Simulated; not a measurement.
**Sb: energies, forces and stress near the listed structure**

How do energy, forces, pressure and gap of Sb change under random distortions, further strains and shifts, swapped elements, distortions that keep the symmetry? Each case is one self-consistent run.

Program: an electronic-structure code. Level of theory: DFT PBE, scalar-relativistic, plane waves, PAW. These are calculated values, not measurements.

### Step 1. Starting point

The structure is cubic, space group Fm-3m (No. 225). The conventional cell has a = 4.742 Å, b = 4.742 Å, c = 4.742 Å, α = 90.00°, β = 90.00°, γ = 90.00°. Around Sb (site symmetry m-3m) lie 12 Sb at 3.35 Å.

As a file:

```
CELL_PARAMETERS angstrom
0.00000 2.37124 2.37124
2.37124 0.00000 2.37124
2.37124 2.37124 0.00000
ATOMIC_POSITIONS crystal
Sb 0.00000 0.00000 0.00000
```

The structure comes from the Materials Project (structure only).

### Step 2. Random moves and strain, cell strained

The change: strain xx, yy, zz, yz, xz, xy = +4.4, +2.1, +0.7, +0.5, +1.3, +0.0 %.

Input file input.yaml:

```yaml
crystal:
  lattice:
    - [0.0315849504, 2.4334876378, 2.4001242555]
    - [2.5071384305, 0.0124015984, 2.4193076075]
    - [2.4747946825, 2.4203272418, 0.0447453464]
  atoms:
    - { symbol: Sb, position: [0.0, 0.0, 0.0] }
basis:
  ecutwfc: 420
kpoints:
  mp_grid: { grid: [14, 14, 14] }
hamiltonian:
  xc: pbe
scf:
  occupations: { method: gaussian, width: 0.1 }
output:
  forces: true
  stress: true
  eigenvalues: true
```

Command:

```console
$ dft run input.yaml --threads 1 --pin off --max-ram 1331MiB --backend cpu --events-out ev --progress --plain --runs-dir out
```

What it wrote, cut to the lines that bear on the results:

```text
Warning: RAYON_NUM_THREADS=1 ignored (pool sized by the plan → 1); use --threads N
[...]
Pseudopotentials: kind: paw
Pseudopotential: Sb, paw, valence charge 15, recommended cutoff 420 eV (normal), Sb.paw
Functional definition: PBE
[...]
Crystal: 1 atoms, lattice volume = 28.603 Å³
Basis set: ecut = 420 eV, 547 PW (Γ), exchange–correlation on 48×48×48 points (8 copies of the dense FFT grid, shifted against one another)
Bands: 12, of which v1, the nominal top of the filled ones, is band 8 counted from 1 (7 counted from 0)
Symmetry: 2 space group operations
Space group: P-1 (ITA 2), of the structure as read, at distance tolerance 3.1e-5 Å
k-points: 1376 of 2744
[...]
SCF iter   1: F=—  HF=-6484.158860 eV  |F-HF|=—  |Δ(HF+E_count)|=         —  Δρ=7.73e-4  dr2=1.09e-4  ethr=1.77e-3  ⟨swp⟩=5.0  Hψ=96390  notcnv=0
[...]
SCF iter   6: F=-6484.158457 eV  HF=-6484.158457 eV  |F-HF|=4.06e-9  |Δ(HF+E_count)|=   7.75e-8  Δρ=3.20e-6  dr2=2.81e-9  ethr=6.67e-10  ⟨swp⟩=6.4  Hψ=65826  notcnv=0
[...]
SCF converged after 6 iterations
Free energy (F): -6484.158457 eV
[...]
E sigma→0 (E₀):  -6484.155968 eV
Entropy (-TS):   -0.004979 eV (-4.979 meV/atom)
Fermi energy:    10.787751 eV
[...]
--- Forces (eV/Å), atoms counted from 1 ---
  atom   1  Sb     0.00000000     0.00000000     0.00000000
[...]
--- Stress (GPa, compression-positive) ---
       -1.476183       0.033728       0.474224
        0.033728      -2.167383       0.246685
        0.474224       0.246685      -2.885966
  P = ⅓ Tr σ = -2.1765 GPa (-21.765 kbar)
--- Band table (eV; the first three rows and the last of 1376) ---
  k-point 0: bands = ["-18.5780", "-18.5748", "-18.5698", "-18.5492", "-18.5374", "-1.7414", "15.3599", "15.6139", "15.8702", "20.5976", "20.9136", "20.9480"]
[...]
```

Run time: 52 s. Hardware: 1 thread of an x86-64 CPU, shared host; peak memory 0.71 GiB.

### Step 3. One element swapped, cell strained: Sb → P, first probe

Against the listed cell: P takes all sites of Sb, and lengths are scaled by 0.862 as a first guess of the size; strain xx, yy, zz, yz, xz, xy = -0.8, -0.8, -0.8, +0.0, +0.0, +0.0 %.

Input file input.yaml:

```yaml
crystal:
  lattice:
    - [0.0, 2.0273543544, 2.0273543544]
    - [2.0273543544, 0.0, 2.0273543544]
    - [2.0273543544, 2.0273543544, 0.0]
  atoms:
    - { symbol: P, position: [0.0, 0.0, 0.0] }
basis:
  ecutwfc: 420
kpoints:
  mp_grid: { grid: [8, 8, 8] }
hamiltonian:
  xc: pbe
scf:
  occupations: { method: gaussian, width: 0.1 }
output:
  forces: true
  stress: true
  eigenvalues: true
```

Command:

```console
$ dft run input.yaml --threads 1 --pin off --max-ram 1331MiB --backend cpu --events-out ev --progress --plain --runs-dir out
```

What it wrote, cut to the lines that bear on the results:

```text
[...]
SCF converged after 6 iterations
Free energy (F): -754.735394 eV
[...]
E sigma→0 (E₀):  -754.730925 eV
Entropy (-TS):   -0.008937 eV (-8.937 meV/atom)
Fermi energy:    8.923541 eV
[...]
--- Forces (eV/Å), atoms counted from 1 ---
  atom   1  P     -0.00000000    -0.00000000     0.00000000
[...]
--- Stress (GPa, compression-positive) ---
       -7.626061       0.000000       0.000000
       -0.000000      -7.626061       0.000000
        0.000000       0.000000      -7.626061
  P = ⅓ Tr σ = -7.6261 GPa (-76.261 kbar)
--- Band table (eV; the first three rows and the last of 29) ---
  k-point 0: bands = ["-5.8465", "14.7840", "14.7840", "14.7840", "20.1610", "20.1610", "20.1610"]
[...]
```

Wall time 1.2 s (1 thread of an x86-64 CPU, shared host); peak memory 0.26 GiB.

### Step 4. Substitution of an element, cell strained: Sb → P

Edit input.yaml of step 3 so:

```diff
@@ -10,3 +10,3 @@
 kpoints:
-  mp_grid: { grid: [8, 8, 8] }
+  mp_grid: { grid: [18, 18, 18] }
 hamiltonian:
```

Command:

```console
$ dft run input.yaml --threads 1 --pin off --max-ram 1331MiB --backend cpu --events-out ev --progress --plain --runs-dir out
```

What it wrote, cut to the lines that bear on the results:

```text
Warning: RAYON_NUM_THREADS=1 ignored (pool sized by the plan → 1); use --threads N
[...]
Pseudopotentials: kind: paw
Pseudopotential: P, paw, valence charge 5, recommended cutoff 420 eV (normal), P.paw
Functional definition: PBE
[...]
Crystal: 1 atoms, lattice volume = 16.666 Å³
Basis set: ecut = 420 eV, 331 PW (Γ), exchange–correlation on 40×40×40 points (8 copies of the dense FFT grid, shifted against one another)
Bands: 7, of which v1, the nominal top of the filled ones, is band 3 counted from 1 (2 counted from 0)
Symmetry: 48 space group operations
Space group: Fm-3m (ITA 225), of the structure as read, at distance tolerance 2.6e-5 Å
k-points: 195 of 5832
[...]
SCF iter   1: F=—  HF=-754.760357 eV  |F-HF|=—  |Δ(HF+E_count)|=         —  Δρ=1.38e-3  dr2=1.67e-4  ethr=1.77e-3  ⟨swp⟩=6.9  Hψ=13291  notcnv=0
[...]
SCF iter   6: F=-754.760750 eV  HF=-754.760750 eV  |F-HF|=1.10e-9  |Δ(HF+E_count)|=   3.79e-9  Δρ=3.18e-6  dr2=1.78e-9  ethr=2.22e-10  ⟨swp⟩=3.9  Hψ=7321  notcnv=0
[...]
SCF converged after 6 iterations
Free energy (F): -754.760750 eV
[...]
E sigma→0 (E₀):  -754.759213 eV
Entropy (-TS):   -0.003074 eV (-3.074 meV/atom)
Fermi energy:    9.185175 eV
[...]
--- Forces (eV/Å), atoms counted from 1 ---
  atom   1  P     -0.00000000    -0.00000000     0.00000000
[...]
--- Stress (GPa, compression-positive) ---
       -9.685439       0.000000      -0.000000
       -0.000000      -9.685439       0.000000
       -0.000000      -0.000000      -9.685439
  P = ⅓ Tr σ = -9.6854 GPa (-96.854 kbar)
--- Band table (eV; the first three rows and the last of 195) ---
  k-point 0: bands = ["-5.8565", "14.7674", "14.7674", "14.7674", "20.1519", "20.1519", "20.1519"]
[...]
```

Run time: 4.1 s. Hardware: 1 thread of an x86-64 CPU, shared host; peak memory 0.3 GiB.

### Step 5. A distortion that keeps the symmetry

Against the listed cell: strain xx, yy, zz, yz, xz, xy = +4.7, +4.7, +4.7, +0.0, +0.0, +0.0 %.

Input file input.yaml:

```yaml
crystal:
  lattice:
    - [0.0, 2.4815290113, 2.4815290113]
    - [2.4815290113, 0.0, 2.4815290113]
    - [2.4815290113, 2.4815290113, 0.0]
  atoms:
    - { symbol: Sb, position: [0.0, 0.0, 0.0] }
basis:
  ecutwfc: 420
kpoints:
  mp_grid: { grid: [16, 16, 16] }
hamiltonian:
  xc: pbe
scf:
  occupations: { method: gaussian, width: 0.1 }
output:
  forces: true
  stress: true
  eigenvalues: true
```

Command:

```console
$ dft run input.yaml --threads 1 --pin off --max-ram 1331MiB --backend cpu --events-out ev --progress --plain --runs-dir out
```

What it wrote, cut to the lines that bear on the results:

```text
Warning: RAYON_NUM_THREADS=1 ignored (pool sized by the plan → 1); use --threads N
[...]
Pseudopotentials: kind: paw
Pseudopotential: Sb, paw, valence charge 15, recommended cutoff 420 eV (normal), Sb.paw
Functional definition: PBE
[...]
Crystal: 1 atoms, lattice volume = 30.562 Å³
Basis set: ecut = 420 eV, 609 PW (Γ), exchange–correlation on 48×48×48 points (8 copies of the dense FFT grid, shifted against one another)
Bands: 12, of which v1, the nominal top of the filled ones, is band 8 counted from 1 (7 counted from 0)
Symmetry: 48 space group operations
Space group: Fm-3m (ITA 225), of the structure as read, at distance tolerance 3.1e-5 Å
k-points: 145 of 4096
[...]
SCF iter   1: F=—  HF=-6484.116319 eV  |F-HF|=—  |Δ(HF+E_count)|=         —  Δρ=6.65e-4  dr2=8.05e-5  ethr=1.77e-3  ⟨swp⟩=5.0  Hψ=10118  notcnv=0
[...]
SCF iter   6: F=-6484.115814 eV  HF=-6484.115814 eV  |F-HF|=4.00e-11  |Δ(HF+E_count)|=   2.02e-8  Δρ=9.20e-7  dr2=2.54e-10  ethr=5.12e-10  ⟨swp⟩=5.0  Hψ=8649  notcnv=0
[...]
SCF converged after 6 iterations
Free energy (F): -6484.115814 eV
[...]
E sigma→0 (E₀):  -6484.113012 eV
Entropy (-TS):   -0.005603 eV (-5.603 meV/atom)
Fermi energy:    9.741412 eV
[...]
--- Forces (eV/Å), atoms counted from 1 ---
  atom   1  Sb    -0.00000000     0.00000000     0.00000000
[...]
--- Stress (GPa, compression-positive) ---
       -4.768389       0.000000      -0.000000
        0.000000      -4.768389      -0.000000
       -0.000000      -0.000000      -4.768389
  P = ⅓ Tr σ = -4.7684 GPa (-47.684 kbar)
--- Band table (eV; the first three rows and the last of 145) ---
  k-point 0: bands = ["-19.5327", "-19.5327", "-19.5327", "-19.5106", "-19.5106", "-2.2563", "14.1949", "14.1949", "14.1949", "19.7293", "19.7293", "19.7293"]
[...]
```

It took 6.5 s on 1 thread of an x86-64 CPU, shared host; peak memory 0.35 GiB.

### Step 6. A change within a subgroup

The change: strain xx, yy, zz, yz, xz, xy = -2.2, -2.2, -2.2, -4.0, +4.0, -4.0 %.

Input file input.yaml:

```yaml
crystal:
  lattice:
    - [0.0, 2.2239646486, 2.2239646486]
    - [2.4136640503, -0.1896994017, 2.4136640503]
    - [2.2239646486, 2.2239646486, 0.0]
  atoms:
    - { symbol: Sb, position: [0.0, 0.0, 0.0] }
basis:
  ecutwfc: 420
kpoints:
  mp_grid: { grid: [15, 14, 15] }
hamiltonian:
  xc: pbe
scf:
  occupations: { method: gaussian, width: 0.1 }
output:
  forces: true
  stress: true
  eigenvalues: true
```

Command:

```console
$ dft run input.yaml --threads 1 --pin off --max-ram 1331MiB --backend cpu --events-out ev --progress --plain --runs-dir out
```

What it wrote, cut to the lines that bear on the results:

```text
Warning: crystal.symmetry: narrowed to the stabiliser of the k-point mesh — unitary ops 12 → 4; excluded 8 operations that carry a point of the 15×14×15 mesh (shift [0, 0, 0]) off the mesh (the run samples exactly the mesh kpoints.mp_grid names, as under crystal.symmetry.detect: false, [...]
Warning: RAYON_NUM_THREADS=1 ignored (pool sized by the plan → 1); use --threads N
[...]
Pseudopotentials: kind: paw
Pseudopotential: Sb, paw, valence charge 15, recommended cutoff 420 eV (normal), Sb.paw
Functional definition: PBE
[...]
Crystal: 1 atoms, lattice volume = 24.814 Å³
Basis set: ecut = 420 eV, 489 PW (Γ), exchange–correlation on 48×48×48 points (8 copies of the dense FFT grid, shifted against one another)
Bands: 12, of which v1, the nominal top of the filled ones, is band 8 counted from 1 (7 counted from 0)
Symmetry: 4 space group operations
k-points: 848 of 3150
[...]
SCF iter   1: F=—  HF=-6484.086680 eV  |F-HF|=—  |Δ(HF+E_count)|=         —  Δρ=1.35e-3  dr2=3.87e-4  ethr=1.77e-3  ⟨swp⟩=5.0  Hψ=59662  notcnv=0
[...]
SCF iter   6: F=-6484.086200 eV  HF=-6484.086200 eV  |F-HF|=8.37e-11  |Δ(HF+E_count)|=   9.21e-8  Δρ=9.84e-7  dr2=1.45e-10  ethr=6.67e-10  ⟨swp⟩=6.2  Hψ=47591  notcnv=0
[...]
SCF converged after 6 iterations
Free energy (F): -6484.086200 eV
[...]
E sigma→0 (E₀):  -6484.084943 eV
Entropy (-TS):   -0.002514 eV (-2.514 meV/atom)
Fermi energy:    13.009248 eV
[...]
--- Forces (eV/Å), atoms counted from 1 ---
  atom   1  Sb     0.00000000     0.00000000     0.00000000
[...]
--- Stress (GPa, compression-positive) ---
        8.434524       1.880474      -2.055911
        1.880474       8.495832       1.880474
       -2.055911       1.880474       8.434524
  P = ⅓ Tr σ = 8.4550 GPa (84.550 kbar)
--- Band table (eV; the first three rows and the last of 848) ---
  k-point 0: bands = ["-16.3560", "-16.3559", "-16.3542", "-16.2680", "-16.2676", "-0.6059", "16.7797", "19.9714", "19.9719", "21.2768", "23.7373", "25.0041"]
[...]
```

It took 28 s on 1 thread of an x86-64 CPU, shared host; peak memory 0.53 GiB.

### Step 7. A distortion of lower symmetry

The change: strain xx, yy, zz, yz, xz, xy = -0.2, -0.2, -0.2, -1.0, +1.0, -1.0 %.

Edit input.yaml of step 6 so:

```diff
@@ -2,5 +2,5 @@
   lattice:
-    - [0.0, 2.2239646486, 2.2239646486]
-    - [2.4136640503, -0.1896994017, 2.4136640503]
-    - [2.2239646486, 2.2239646486, 0.0]
+    - [0.0, 2.3417679771, 2.3417679771]
+    - [2.3891928275, -0.0474248504, 2.3891928275]
+    - [2.3417679771, 2.3417679771, 0.0]
   atoms:
```

Command:

```console
$ dft run input.yaml --threads 1 --pin off --max-ram 1331MiB --backend cpu --events-out ev --progress --plain --runs-dir out
```

What it wrote, cut to the lines that bear on the results:

```text
Warning: crystal.symmetry: narrowed to the stabiliser of the k-point mesh — unitary ops 12 → 4; excluded 8 operations that carry a point of the 15×14×15 mesh (shift [0, 0, 0]) off the mesh (the run samples exactly the mesh kpoints.mp_grid names, as under crystal.symmetry.detect: false, [...]
Warning: RAYON_NUM_THREADS=1 ignored (pool sized by the plan → 1); use --threads N
[...]
Pseudopotentials: kind: paw
Pseudopotential: Sb, paw, valence charge 15, recommended cutoff 420 eV (normal), Sb.paw
Functional definition: PBE
[...]
Crystal: 1 atoms, lattice volume = 26.464 Å³
Basis set: ecut = 420 eV, 531 PW (Γ), exchange–correlation on 48×48×48 points (8 copies of the dense FFT grid, shifted against one another)
Bands: 12, of which v1, the nominal top of the filled ones, is band 8 counted from 1 (7 counted from 0)
Symmetry: 4 space group operations
k-points: 848 of 3150
[...]
SCF iter   1: F=—  HF=-6484.163820 eV  |F-HF|=—  |Δ(HF+E_count)|=         —  Δρ=8.20e-4  dr2=1.15e-4  ethr=1.77e-3  ⟨swp⟩=5.0  Hψ=59372  notcnv=0
[...]
SCF iter   6: F=-6484.163399 eV  HF=-6484.163399 eV  |F-HF|=3.47e-9  |Δ(HF+E_count)|=   9.32e-8  Δρ=2.98e-6  dr2=2.44e-9  ethr=6.67e-10  ⟨swp⟩=6.1  Hψ=37961  notcnv=0
[...]
SCF converged after 6 iterations
Free energy (F): -6484.163399 eV
[...]
E sigma→0 (E₀):  -6484.161738 eV
Entropy (-TS):   -0.003321 eV (-3.321 meV/atom)
Fermi energy:    11.989694 eV
[...]
--- Forces (eV/Å), atoms counted from 1 ---
  atom   1  Sb     0.00000000     0.00000000    -0.00000000
[...]
--- Stress (GPa, compression-positive) ---
        2.589236      -0.034565      -0.229114
       -0.034564       2.325143      -0.034564
       -0.229114      -0.034565       2.589236
  P = ⅓ Tr σ = 2.5012 GPa (25.012 kbar)
--- Band table (eV; the first three rows and the last of 848) ---
  k-point 0: bands = ["-17.3762", "-17.3736", "-17.3723", "-17.3319", "-17.3315", "-1.1044", "16.9696", "17.6186", "17.6204", "21.9368", "22.1803", "22.7846"]
[...]
```

It took 29 s on 1 thread of an x86-64 CPU, shared host; peak memory 0.54 GiB.

### Step 8. A random distortion, cell strained

The change: strain xx, yy, zz, yz, xz, xy = +4.5, +4.8, +4.2, +0.0, -0.5, +0.1 %.

Input file input.yaml:

```yaml
crystal:
  lattice:
    - [-0.0104808919, 2.4852992869, 2.471474943]
    - [2.4671118567, 0.0009722094, 2.4600218416]
    - [2.48034339, 2.4870777188, -0.0122593238]
  atoms:
    - { symbol: Sb, position: [0.0, 0.0, 0.0] }
basis:
  ecutwfc: 420
kpoints:
  mp_grid: { grid: [12, 12, 12] }
hamiltonian:
  xc: pbe
scf:
  occupations: { method: gaussian, width: 0.1 }
output:
  forces: true
  stress: true
  eigenvalues: true
```

Command:

```console
$ dft run input.yaml --threads 1 --pin off --max-ram 1331MiB --backend cpu --events-out ev --progress --plain --runs-dir out
```

What it wrote, cut to the lines that bear on the results:

```text
Warning: RAYON_NUM_THREADS=1 ignored (pool sized by the plan → 1); use --threads N
[...]
Pseudopotentials: kind: paw
Pseudopotential: Sb, paw, valence charge 15, recommended cutoff 420 eV (normal), Sb.paw
Functional definition: PBE
[...]
Crystal: 1 atoms, lattice volume = 30.463 Å³
Basis set: ecut = 420 eV, 607 PW (Γ), exchange–correlation on 48×48×48 points (8 copies of the dense FFT grid, shifted against one another)
Bands: 12, of which v1, the nominal top of the filled ones, is band 8 counted from 1 (7 counted from 0)
Symmetry: 2 space group operations
Space group: P-1 (ITA 2), of the structure as read, at distance tolerance 3.1e-5 Å
k-points: 868 of 1728
[...]
SCF iter   1: F=—  HF=-6484.124246 eV  |F-HF|=—  |Δ(HF+E_count)|=         —  Δρ=6.48e-4  dr2=7.59e-5  ethr=1.77e-3  ⟨swp⟩=5.0  Hψ=60736  notcnv=0
[...]
SCF iter   6: F=-6484.123718 eV  HF=-6484.123718 eV  |F-HF|=3.82e-11  |Δ(HF+E_count)|=   3.21e-8  Δρ=5.71e-7  dr2=1.14e-10  ethr=4.13e-10  ⟨swp⟩=4.7  Hψ=52591  notcnv=0
[...]
SCF converged after 6 iterations
Free energy (F): -6484.123718 eV
[...]
E sigma→0 (E₀):  -6484.121895 eV
Entropy (-TS):   -0.003647 eV (-3.647 meV/atom)
Fermi energy:    9.810537 eV
[...]
--- Forces (eV/Å), atoms counted from 1 ---
  atom   1  Sb     0.00000000     0.00000000     0.00000000
[...]
--- Stress (GPa, compression-positive) ---
       -4.642479       0.025565      -0.132108
        0.025565      -4.678335       0.000556
       -0.132108       0.000556      -4.679846
  P = ⅓ Tr σ = -4.6669 GPa (-46.669 kbar)
--- Band table (eV; the first three rows and the last of 868) ---
  k-point 0: bands = ["-19.4862", "-19.4860", "-19.4853", "-19.4641", "-19.4624", "-2.2314", "14.1834", "14.2616", "14.3438", "19.6838", "19.7465", "19.9101"]
[...]
```

It took 34 s on 1 thread of an x86-64 CPU, shared host; peak memory 0.58 GiB.

### Step 9. A change within a subgroup

What differs from the listed cell: strain xx, yy, zz, yz, xz, xy = +0.0, +0.0, +0.0, +2.0, +2.0, +2.0 %.

Input file input.yaml:

```yaml
crystal:
  lattice:
    - [0.0948497009, 2.4177900123, 2.4177900123]
    - [2.4177900123, 0.0948497009, 2.4177900123]
    - [2.4177900123, 2.4177900123, 0.0948497009]
  atoms:
    - { symbol: Sb, position: [0.0, 0.0, 0.0] }
basis:
  ecutwfc: 420
kpoints:
  mp_grid: { grid: [15, 15, 15] }
hamiltonian:
  xc: pbe
scf:
  occupations: { method: gaussian, width: 0.1 }
output:
  forces: true
  stress: true
  eigenvalues: true
```

Command:

```console
$ dft run input.yaml --threads 1 --pin off --max-ram 1331MiB --backend cpu --events-out ev --progress --plain --runs-dir out
```

What it wrote, cut to the lines that bear on the results:

```text
Warning: RAYON_NUM_THREADS=1 ignored (pool sized by the plan → 1); use --threads N
[...]
Pseudopotentials: kind: paw
Pseudopotential: Sb, paw, valence charge 15, recommended cutoff 420 eV (normal), Sb.paw
Functional definition: PBE
[...]
Crystal: 1 atoms, lattice volume = 26.605 Å³
Basis set: ecut = 420 eV, 531 PW (Γ), exchange–correlation on 48×48×48 points (8 copies of the dense FFT grid, shifted against one another)
Bands: 12, of which v1, the nominal top of the filled ones, is band 8 counted from 1 (7 counted from 0)
Symmetry: 12 space group operations
Space group: R-3m (ITA 166), of the structure as read, at distance tolerance 3.0e-5 Å
k-points: 344 of 3375
[...]
SCF iter   1: F=—  HF=-6484.164605 eV  |F-HF|=—  |Δ(HF+E_count)|=         —  Δρ=8.25e-4  dr2=1.27e-4  ethr=1.77e-3  ⟨swp⟩=5.0  Hψ=24057  notcnv=0
[...]
SCF iter   6: F=-6484.164165 eV  HF=-6484.164165 eV  |F-HF|=8.62e-9  |Δ(HF+E_count)|=   1.03e-7  Δρ=4.64e-6  dr2=6.09e-9  ethr=6.67e-10  ⟨swp⟩=6.4  Hψ=17288  notcnv=0
[...]
SCF converged after 6 iterations
Free energy (F): -6484.164165 eV
[...]
E sigma→0 (E₀):  -6484.162644 eV
Entropy (-TS):   -0.003041 eV (-3.041 meV/atom)
Fermi energy:    11.855705 eV
[...]
--- Forces (eV/Å), atoms counted from 1 ---
  atom   1  Sb    -0.00000000    -0.00000000     0.00000000
[...]
--- Stress (GPa, compression-positive) ---
        2.293620      -0.626132      -0.626132
       -0.626132       2.293620      -0.626132
       -0.626132      -0.626132       2.293620
  P = ⅓ Tr σ = 2.2936 GPa (22.936 kbar)
--- Band table (eV; the first three rows and the last of 344) ---
  k-point 0: bands = ["-17.4644", "-17.4605", "-17.4605", "-17.4142", "-17.4142", "-1.1586", "16.3662", "17.7048", "17.7048", "21.1841", "22.2020", "22.9291"]
[...]
```

It took 12 s on 1 thread of an x86-64 CPU, shared host; peak memory 0.4 GiB.

### Step 10. Results

```
step                                               case  energy (meV/atom)  pressure (GPa)  largest force (eV/Å)  gap on the mesh (eV)
   2             random moves and strain, cell strained               +0.0            -2.2                  0.00                  0.00
   4  substitution of an element, cell strained: Sb → P                n/a            -9.7                  0.00                  0.00
   5               a distortion that keeps the symmetry             +43.0*            -4.8                  0.00                  0.00
   6                         a change within a subgroup             +71.0*             8.5                  0.00                  0.00
   7                     a distortion of lower symmetry              -5.8*             2.5                  0.00                  0.00
   8                 a random distortion, cell strained             +34.1*            -4.7                  0.00                  0.00
   9                         a change within a subgroup              -6.7*             2.3                  0.00                  0.00
```

Energies are counted from step 2, with the smearing taken to zero; a star marks another k mesh, which can shift energies by itself, so starred rows don't rank against the others. Other atoms or functionals have another zero of energy (n/a). A gap of 0.00 means none on the mesh at this level.

In words: With one atom in the cell, moving it shifts the whole crystal, so no force arises from that. The distorted cells of the listed formula and level show no gap on the mesh. Spin-orbit coupling is left out for Sb.
